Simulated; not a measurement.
# Os: response to strain

Os is deformed so: equal xy, yz and zx engineering shear strains of +1 %. What stress and forces result, by LAPW, PAW and all-electron datasets made for the crystal?

Program: an electronic-structure code. Level of theory: DFT PBEsol, scalar-relativistic. These are calculated values, not measurements.

### Step 1. Starting point

It takes space group Fm-3m (No. 225, cubic). Conventional cell: a = 3.890 Å, b = 3.890 Å, c = 3.890 Å, α = 90.00°, β = 90.00°, γ = 90.00°. Os (site symmetry m-3m) is surrounded by 12 Os at 2.75 Å.

Coordinates:

```cif
data_structure
_symmetry_space_group_name_H-M 'P 1'
_symmetry_Int_Tables_number 1
_cell_length_a 2.7506
_cell_length_b 2.7506
_cell_length_c 2.7506
_cell_angle_alpha 60.000
_cell_angle_beta 60.000
_cell_angle_gamma 60.000
_cell_volume 14.72
loop_
_atom_site_label
_atom_site_type_symbol
_atom_site_fract_x
_atom_site_fract_y
_atom_site_fract_z
_atom_site_occupancy
Os1 Os 0.00000 0.00000 0.00000 1
```

### Step 2. After the deformation

Space group Fm-3m before, R-3m after.

### Step 3. All-electron LAPW

File input.yaml:

```yaml
crystal:
  lattice:
    - [0.01945, 1.954725, 1.954725]
    - [1.954725, 0.01945, 1.954725]
    - [1.954725, 1.954725, 0.01945]
  atoms:
    - { symbol: Os, position: [0.0, 0.0, 0.0] }
kpoints:
  mp_grid: { grid: [14, 14, 14] }
  band_path:
    path:
      - [0.0, 0.0, 0.0]
      - [0.5, 0.5, 0.5]
      - [0.247543133, 0.5, 0.752456867]
      - [-0.247543133, 0.247543133, 0.5]
      - [0.0, 0.0, 0.5]
      - [0.0, 0.0, 0.0]
      - [-0.3737715665, 0.0, 0.3737715665]
      - [0.0, 0.3737715665, 0.6262284335]
      - [0.0, 0.5, 0.5]
    npoints: 5
scf:
  occupations: { method: fermi_dirac, width: 0.03 }
hamiltonian:
  xc: pbesol
  pseudopotentials: { kind: all_electron, lapw: { basis_error: 0.00025 } }
output:
  forces: true
  stress: true
  eigenvalues: true
```

Launch:

```sh
$ dft run input.yaml --threads 1 --pin off --max-ram 3072MiB --backend cpu --events-out ev --progress --plain --runs-dir out
```

What it wrote:

```text
LAPW: plane waves up to 9.204 Å⁻¹, error target 2.5e-4 eV per atom; small_component_spin mean_spin; Os in spheres of 1.368 Å, 46 of its electrons in bands, Dirac shells []
Engine: dft
Pseudopotentials: kind: all_electron
Pseudopotential: Os, LAPW, valence charge 46, Koelling and Harmon's equation, gaussian nucleus
Functional definition: PBEsol
  exchange = pbesol_x
  correlation = pbesol_c
Crystal: 1 atoms, lattice volume = 14.715 Å³
Basis set: ecut = 322.76285298688725 eV, 181 PW (Γ), exchange–correlation at level 2
Bands: 28, of which v1, the nominal top of the filled ones, is band 23 counted from 1 (22 counted from 0)
Symmetry: 12 space group operations
Space group: R-3m (ITA 166), of the structure as read, at distance tolerance 2.5e-5 Å
k-points: 288 of 2744
Non-local potential: Os, projectors of the file, none
Initial density: superposition of atomic densities (chi_scale 0.1, normalization cell)
Initial wavefunctions: plane waves of lowest kinetic energy (no species holds an atomic orbital)
Functional: x = pbesol(κ = 0.804, μ = 0.12345679012345678), c = pbesol(β = 0.046)
iter 1 solved again at ethr=9.62e-5 eV; its pass at ethr=1.00e-1 eV (dr2=4.43e-2 eV) is discarded
SCF iter   1: F=—  HF=-469292.422921 eV  |F-HF|=—  |Δ(HF+E_count)|=         —  Δρ=2.60e-2  dr2=4.46e-2  ethr=9.62e-5  ⟨swp⟩=3.0  Hψ=50104  notcnv=0
preconditioner: auto → Kerker (q_TF=auto, 3.299 Å⁻¹)  [metal: Δε(μ)=0.016 eV  Ē_g=43.304 eV  σ=0.030 eV  W_gap=0.13  n_scr=14 (ndim 8)  ℏωp=51.2 eV  f_vac=0.000  D(μ)=1.34/eV (n_scr^D=14)]
SCF iter   2: F=—  HF=-469292.251934 eV  |F-HF|=—  |Δ(HF+E_count)|=   1.71e-1  Δρ=1.00e-2  dr2=8.60e-3  ethr=9.62e-5  ⟨swp⟩=2.3  Hψ=25004  notcnv=0
SCF iter   3: F=—  HF=-469292.244368 eV  |F-HF|=—  |Δ(HF+E_count)|=         —  Δρ=6.98e-3  dr2=4.76e-3  ethr=1.87e-5  ⟨swp⟩=2.0  Hψ=23503  notcnv=0
the basis was enlarged: its passes take 515.4 KiB over the memory plan, 1 of 1 planned eigensolver slots
SCF iter   4: F=—  HF=-469292.243410 eV  |F-HF|=—  |Δ(HF+E_count)|=   9.58e-4  Δρ=4.04e-3  dr2=1.90e-3  ethr=1.04e-5  ⟨swp⟩=2.0  Hψ=23490  notcnv=0
SCF iter   5: F=—  HF=-469292.243491 eV  |F-HF|=—  |Δ(HF+E_count)|=   8.13e-5  Δρ=1.19e-3  dr2=1.97e-4  ethr=4.13e-6  ⟨swp⟩=2.0  Hψ=23210  notcnv=0
iter 6 solved again at ethr=1.69e-8 eV; its pass at ethr=4.28e-7 eV (dr2=7.78e-6 eV) is discarded
SCF iter   6: F=—  HF=-469292.243507 eV  |F-HF|=—  |Δ(HF+E_count)|=   1.58e-5  Δρ=2.58e-4  dr2=7.78e-6  ethr=1.69e-8  ⟨swp⟩=2.0  Hψ=39969  notcnv=0
SCF iter   7: F=—  HF=-469292.243506 eV  |F-HF|=—  |Δ(HF+E_count)|=   8.52e-7  Δρ=7.15e-5  dr2=7.43e-7  ethr=1.69e-8  ⟨swp⟩=2.0  Hψ=23504  notcnv=0
SCF iter   8: F=-469292.243506 eV  HF=-469292.243506 eV  |F-HF|=3.27e-8  |Δ(HF+E_count)|=   1.68e-7  Δρ=1.88e-5  dr2=4.40e-8  ethr=1.62e-9  ⟨swp⟩=2.0  Hψ=23504  notcnv=0
SCF 1 converged in 8 iterations: F = -469292.243506 eV  dr2 = 4.40e-8
NSCF: frozen V_eff on 41 k-points
SCF converged after 8 iterations
Free energy (F): -469292.243506 eV
Harris-Foulkes:  -469292.243506 eV  (|F-HF|=3.27e-8)
Internal energy: -469292.239219 eV  (E = F + TS)
E sigma→0 (E₀):  -469292.241362 eV
Entropy (-TS):   -0.004287 eV (-4.287 meV/atom)
Fermi energy:    30.535353 eV
--- Per-component energies (eV) ---
  E_band       = -5191.780662
  E_kinetic    = 529108.529722
  E_xc         = -9123.393991
  E_electrostatic = -989277.374950  (all electrons and nuclei)
  E_smearing   = -0.004287  (= −TS)
  E_closure    = 0.000000  (closes the sum)
  E_atoms      = -469280.465588  (free atoms, spherical and without spin; not in F)
  Σ components = -469292.243506   (vs F -469292.243506, Δ=0.00e0)
  Basis errors (estimates in eV, not in F): energy 5.7e-5 per atom: plane waves 4.6e-5 (2.4e-5 summed), levels above the bands 3.2e-265, relativity 8.0e-9, radial functions 1.0e-5, core shells 5.6e-9; eigenvalues (radial functions only) 3.5e-7; not estimated: angular momenta, meshes, grids; target (lapw.basis_error) 2.5e-4; muffin-tin radii Os 1.368 Å
--- Forces (eV/Å), atoms counted from 1 ---
  atom   1  Os    -0.00000000     0.00000000    -0.00000000
  max |Σ_I F_I| component: 6.98e-32 eV/Å
--- Stress (GPa, compression-positive) ---
      -19.812030      -2.428335      -2.428335
       -2.428335     -19.812030      -2.428335
       -2.428335      -2.428335     -19.812030
  P = ⅓ Tr σ = -19.8120 GPa (-198.120 kbar)
--- Band table (eV; the first three rows and the last of 288) ---
  k-point 0: bands = ["-434.8505", "-434.8505", "-434.8494", "-236.6269", "-236.6269", "-236.6257", "-236.6113", "-236.6113", "-55.8329", "-16.3997", "-16.3748", "-16.3748", "-16.3748", "-16.3702", "-16.3702", "-16.3696", "-14.7783", "-14.7479", "-14.7479", "20.1493", "27.6155", "27.8610", "27.8610", "30.6328", "30.6328", "43.9578", "49.1025", "49.5393"]
  k-point 1: bands = ["-434.8505", "-434.8505", "-434.8494", "-236.6269", "-236.6269", "-236.6257", "-236.6113", "-236.6113", "-55.8289", "-16.3992", "-16.3749", "-16.3744", "-16.3744", "-16.3709", "-16.3705", "-16.3700", "-14.8025", "-14.7779", "-14.7548", "20.3788", "27.6477", "27.7884", "27.9704", "30.5540", "30.5574", "44.3764", "48.4878", "49.5671"]
  k-point 2: bands = ["-434.8505", "-434.8505", "-434.8494", "-236.6269", "-236.6269", "-236.6257", "-236.6113", "-236.6113", "-55.8176", "-16.3979", "-16.3751", "-16.3737", "-16.3736", "-16.3726", "-16.3725", "-16.3699", "-14.9328", "-14.7982", "-14.7740", "21.0253", "27.3697", "27.9754", "28.2283", "30.4192", "30.4314", "45.3975", "46.8460", "50.7125"]
  k-point 287: bands = ["-434.8505", "-434.8505", "-434.8494", "-236.6269", "-236.6269", "-236.6257", "-236.6113", "-236.6113", "-55.7582", "-16.3925", "-16.3863", "-16.3863", "-16.3748", "-16.3690", "-16.3670", "-16.3670", "-15.6559", "-14.8629", "-14.8629", "23.2528", "27.6810", "27.6810", "30.1782", "32.8263", "32.8263", "38.7206", "43.7298", "49.7800"]
```

Run time: 31 s. Hardware: 1 thread of Intel Xeon 6975P-C (Granite Rapids), shared host; peak memory 0.67 GiB.

Read from it: pressure -19.81 GPa; no gap.

### Step 4. Frozen-core PAW

File input.yaml:

```yaml
crystal:
  lattice:
    - [0.01945, 1.954725, 1.954725]
    - [1.954725, 0.01945, 1.954725]
    - [1.954725, 1.954725, 0.01945]
  atoms:
    - { symbol: Os, position: [0.0, 0.0, 0.0] }
kpoints:
  mp_grid: { grid: [14, 14, 14] }
scf:
  occupations: { method: fermi_dirac, width: 0.03 }
hamiltonian:
  xc: pbesol
  pseudopotentials: { kind: paw }
output:
  forces: true
  stress: true
  eigenvalues: true
  efg: { contact_densities: true }
  write_density: true
  write_potential: true
  elf: true
  volumetric_format: npy
```

Launch:

```sh
$ dft run input.yaml --threads 1 --pin off --max-ram 3072MiB --backend cpu --events-out ev --progress --plain --runs-dir out
```

What it wrote:

```text
Os: output.efg is read without spin–orbit coupling, which moves field gradients at and beside such atoms by some per cent and up to a factor of two; PAW files take it under magnetization.noncollinear and magnetization.spin_orbit
Engine: dft
Pseudopotentials: kind: paw
Pseudopotential: Os, paw, valence charge 16, recommended cutoff 420 eV (normal)
Functional definition: PBEsol
  exchange = pbesol_x
  correlation = pbesol_c
Crystal: 1 atoms, lattice volume = 14.715 Å³
Basis set: ecut = 420 eV, 289 PW (Γ), exchange–correlation on 40×40×40 points (8 copies of the dense FFT grid, shifted against one another)
Bands: 12, of which v1, the nominal top of the filled ones, is band 8 counted from 1 (7 counted from 0)
Symmetry: 12 space group operations
Space group: R-3m (ITA 166), of the structure as read, at distance tolerance 2.5e-5 Å
k-points: 288 of 2744
Non-local potential: Os, projectors of the file, l = 0: 3, l = 1: 2, l = 2: 2, l = 3: 1
PAW form: soft (Blöchl's): semilocal exchange-correlation on the pseudo side does not see the compensation charge
PAW frozen core: Os, regenerated for the run's functional, and the local potential with it (the file was generated under x = pbe(κ = 0.804, μ = 0.2195149727645171), c = pbe(β = 0.06672455060314922))
PAW one-centre angular grid: Os, 590 points (default); XC on 64 Gauss nodes
Initial density: superposition of atomic densities (neutral atoms: chi_scale 0, normalization atom), corrected by the library's trained network
Initial wavefunctions: pseudopotential atomic-orbital guess
Functional: x = pbesol(κ = 0.804, μ = 0.12345679012345678), c = pbesol(β = 0.046)
SCF iter   1: F=—  HF=-11250.856443 eV  |F-HF|=—  |Δ(HF+E_count)|=         —  Δρ=7.37e-3  dr2=2.01e-3  ethr=1.77e-3  ⟨swp⟩=5.3  Hψ=17963  notcnv=0
preconditioner: auto → none  [metal: Δε(μ)=0.006 eV  Ē_g=11.487 eV  σ=0.030 eV  W_gap=0.05  n_scr=0 (ndim 8)  ℏωp=27.4 eV  f_vac=0.000  D(μ)=1.51/eV (n_scr^D=14)]
SCF iter   2: F=—  HF=-11250.855706 eV  |F-HF|=—  |Δ(HF+E_count)|=   7.38e-4  Δρ=3.43e-3  dr2=3.09e-4  ethr=1.26e-5  ⟨swp⟩=2.4  Hψ=7114  notcnv=0  defer=2
SCF iter   3: F=—  HF=-11250.855831 eV  |F-HF|=—  |Δ(HF+E_count)|=   1.26e-4  Δρ=5.77e-4  dr2=8.56e-6  ethr=1.93e-6  ⟨swp⟩=1.0  Hψ=3430  notcnv=0  defer=2
SCF iter   4: F=—  HF=-11250.855832 eV  |F-HF|=—  |Δ(HF+E_count)|=   7.71e-7  Δρ=6.17e-5  dr2=1.34e-7  ethr=5.35e-8  ⟨swp⟩=2.1  Hψ=4635  notcnv=0  defer=2
iter 5 did not close the SCF: its close was put off for the readings that it lacked (scf_convergence_deferred on its scf_iter line)
SCF iter   5: F=-11250.855832 eV  HF=-11250.855832 eV  |F-HF|=3.71e-9  |Δ(HF+E_count)|=   1.13e-7  Δρ=6.72e-6  dr2=5.11e-9  ethr=8.40e-10  ⟨swp⟩=2.9  Hψ=5600  notcnv=0  defer=2
SCF iter   6: F=-11250.855832 eV  HF=-11250.855832 eV  |F-HF|=7.28e-12  |Δ(HF+E_count)|=   1.72e-9  Δρ=8.69e-7  dr2=2.04e-11  ethr=3.19e-11  ⟨swp⟩=4.3  Hψ=16700  notcnv=0
SCF 1 converged in 6 iterations: F = -11250.855832 eV  dr2 = 2.04e-11
SCF converged after 6 iterations
Free energy (F): -11250.855832 eV
Harris-Foulkes:  -11250.855832 eV  (|F-HF|=7.28e-12)
Internal energy: -11250.851547 eV  (E = F + TS)
E sigma→0 (E₀):  -11250.853690 eV
Entropy (-TS):   -0.004285 eV (-4.285 meV/atom)
Fermi energy:    24.149578 eV
--- Per-component energies (eV) ---
  E_band       = -89.371798
  E_kinetic    = 560.024768
  E_local      = -835.298409  (includes V_loc(G=0)·N_el)
  E_nonlocal   = 0.928678
  E_hartree    = 339.656461
  E_xc         = -264.413972
  E_vxc        = -282.682567  (∫ρ·V_xc dr)
  E_paw        = -8879.617880  (= ΣΔE_a)
  E_vpaw       = -211.657168  (= ΣTr[D̂ρ^β])
  E_aug_tail   = -0.000093  (compensation charges beyond the density's cutoff)
  E_ewald      = -2172.379034
  E_core_change = 0.247933  (= ΣΔE_core)
  E_smearing   = -0.004285  (= −TS)
  E_closure    = 0.000000  (closes the sum)
  Σ components = -11250.855832   (vs F -11250.855832, Δ=0.00e0)
--- Forces (eV/Å), atoms counted from 1 ---
  atom   1  Os     0.00000000     0.00000000     0.00000000
  max |Σ_I F_I| component: 7.70e-34 eV/Å
--- Stress (GPa, compression-positive) ---
      -19.844053      -2.430077      -2.430077
       -2.430077     -19.844053      -2.430077
       -2.430077      -2.430077     -19.844053
  P = ⅓ Tr σ = -19.8441 GPa (-198.441 kbar)
--- PAW observables at the nuclei: V_zz in 10²¹ V/m², potentials from the cell's mean, atoms counted from 1 ---
  atom   1  Os V_zz =    +2.617434   η = 0.0000   by run symmetry: allowed
            electrostatic potential = -15468.049690 V   contact ρ = 10298576.842746 e/Å³
--- Band table (eV; the first three rows and the last of 288) ---
  k-point 0: bands = ["-62.2174", "-21.1643", "-21.1340", "-21.1340", "13.7573", "21.2283", "21.4737", "21.4737", "24.2462", "24.2462", "37.5828", "42.7166"]
  k-point 1: bands = ["-62.2134", "-21.1886", "-21.1639", "-21.1409", "13.9872", "21.2607", "21.4013", "21.5831", "24.1676", "24.1710", "38.0006", "42.1021"]
  k-point 2: bands = ["-62.2021", "-21.3190", "-21.1842", "-21.1602", "14.6347", "20.9831", "21.5885", "21.8413", "24.0330", "24.0451", "39.0198", "40.4604"]
  k-point 287: bands = ["-62.1427", "-22.0423", "-21.2503", "-21.2503", "16.8655", "21.2939", "21.2939", "23.7919", "26.4398", "26.4398", "32.3296", "37.3529"]
```

It took 3.2 s on 1 thread of Intel Xeon 6975P-C (Granite Rapids), shared host; peak memory 0.43 GiB.

This run gives: pressure -19.84 GPa; no gap; Vzz Os 2.62 (η = 0.00) (10²¹ V/m²).

The fields are shown in the conventional cell of this run's space group, carried over from its grid by interpolation.

Density in a lattice plane of the grid's cell (edges 2.74 and 6.81 Å, at 0.000 of the third edge), which holds Os.

Ten even steps from ' ' (0.18 e/Å³) to '@' (7.75 e/Å³):
```
@@%%==..      ..==%%
==--..          ..--
                    
                    
                    
        ......      
        ..::..      
          ..        
                    
                    
                    
          ..        
        ..::..      
        ......      
                    
                    
                    
==--..          ..--
@@%%==..      ..==%%
@@@@**::      ::**@@
```
Columns run along the first of these edges and rows up along the second, over one cell in 10 and 20 even steps from the bottom left corner. Atoms in the plane (fractional): Os at (0.00, 0.00).

ELF in the same plane.

Values, 12 rows by 6 columns:
```
0.66 0.56 0.28 0.36 0.28 0.56
0.26 0.31 0.34 0.30 0.34 0.31
0.37 0.33 0.27 0.32 0.27 0.33
0.37 0.31 0.36 0.49 0.36 0.31
0.28 0.28 0.27 0.30 0.27 0.28
0.18 0.24 0.35 0.39 0.35 0.24
0.28 0.28 0.27 0.30 0.27 0.28
0.37 0.31 0.36 0.49 0.36 0.31
0.37 0.33 0.27 0.32 0.27 0.33
0.26 0.31 0.34 0.30 0.34 0.31
0.66 0.56 0.28 0.36 0.28 0.56
0.23 0.66 0.38 0.40 0.38 0.66
```
Columns run along the first of these edges and rows up along the second, over one cell in 6 and 12 even steps from the bottom left corner. Atoms in the plane (fractional): Os at (0.00, 0.00).

Both are smooth fields of the valence electrons: close to the nuclei they are not physical.

(Continued in part 2 of 2.)
